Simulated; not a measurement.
# Sr2CrFeAsO3: the cost of one run

Method: DFT PBE, scalar-relativistic, plane waves, PAW.

## Step 1: The system as given

The structure is tetragonal, space group P4/nmm (No. 129). Conventional cell: a = 3.896 Å, b = 3.896 Å, c = 15.717 Å, α = 90.00°, β = 90.00°, γ = 90.00°. Around Sr (site symmetry 4mm) lie 4 O at 2.51 Å. Around Sr (site symmetry 4mm) lie 9 O at 2.46 to 2.77 Å. Cr (site symmetry 4mm) has 5 O at 1.89 to 1.97 Å as nearest neighbours. Fe (site symmetry -4m2) is surrounded by 4 As at 2.33 Å. Around As (site symmetry 4mm) lie 4 Fe at 2.33 Å. O (site symmetry 2mm) has 2 Cr at 1.97 Å and 4 Sr at 2.51 to 2.73 Å as nearest neighbours. 

As a file:

```
Sr Cr Fe As O
1.0
     3.89619    0.00000    0.00000
     0.00000    3.89619    0.00000
     0.00000    0.00000   15.71668
Sr Cr Fe As O
4 2 2 2 6
Cartesian
  1.9481 0.0000 12.7158
  0.0000 1.9481 3.0009
  1.9481 0.0000 9.2166
  0.0000 1.9481 6.5001
  0.0000 1.9481 10.8477
  1.9481 0.0000 4.8690
  1.9481 1.9481 0.0000
  0.0000 0.0000 0.0000
  0.0000 1.9481 14.4359
  1.9481 0.0000 1.2807
  1.9481 1.9481 11.1291
  0.0000 0.0000 11.1291
  0.0000 0.0000 4.5875
  1.9481 1.9481 4.5875
  0.0000 1.9481 8.9583
  1.9481 0.0000 6.7583
```

The moments start at Cr 4.00; Fe 5.00 μB.

## Step 2: First run, at the start cell

input.yaml reads:

```yaml
crystal:
  lattice:
    - [3.89618702, 0.0, 0.0]
    - [0.0, 3.89618702, 0.0]
    - [0.0, 0.0, 15.71667981]
  atoms:
    - { symbol: Sr, position: [0.5, 0.0, 0.80906427] }
    - { symbol: Sr, position: [0.0, 0.5, 0.19093573] }
    - { symbol: Sr, position: [0.5, 0.0, 0.58642041] }
    - { symbol: Sr, position: [0.0, 0.5, 0.41357959] }
    - { symbol: Cr, position: [0.0, 0.5, 0.6902018], spin: 4.0 }
    - { symbol: Cr, position: [0.5, 0.0, 0.3097982], spin: 4.0 }
    - { symbol: Fe, position: [0.5, 0.5, 0.0], spin: 5.0 }
    - { symbol: Fe, position: [0.0, 0.0, 0.0], spin: 5.0 }
    - { symbol: As, position: [0.0, 0.5, 0.9185112] }
    - { symbol: As, position: [0.5, 0.0, 0.0814888] }
    - { symbol: O, position: [0.5, 0.5, 0.70810975] }
    - { symbol: O, position: [0.0, 0.0, 0.70810975] }
    - { symbol: O, position: [0.0, 0.0, 0.29189025] }
    - { symbol: O, position: [0.5, 0.5, 0.29189025] }
    - { symbol: O, position: [0.0, 0.5, 0.56998875] }
    - { symbol: O, position: [0.5, 0.0, 0.43001125] }
basis:
  ecutwfc: 420
  ecutrho_ratio: 4
kpoints:
  mp_grid: { grid: [6, 6, 2] }
hamiltonian:
  xc: pbe
scf:
  occupations: { method: gaussian, width: 0.05 }
output:
  forces: true
  stress: true
  eigenvalues: true
  populations: true
magnetization:
  spin_polarized: true
relax:
  f_tol: 0.01
  max_steps: 60
  cell: { stress_tol: 0.04 }
```

Run with:

```sh
> dft run input.yaml --threads 8 --pin off --max-ram 22528MiB --backend cpu --events-out ev --progress --plain --runs-dir out
```

What time and memory should one allow on 8 threads of Arm Neoverse V2, shared host?

About 2.3 min, with a peak of 1.9 GiB.
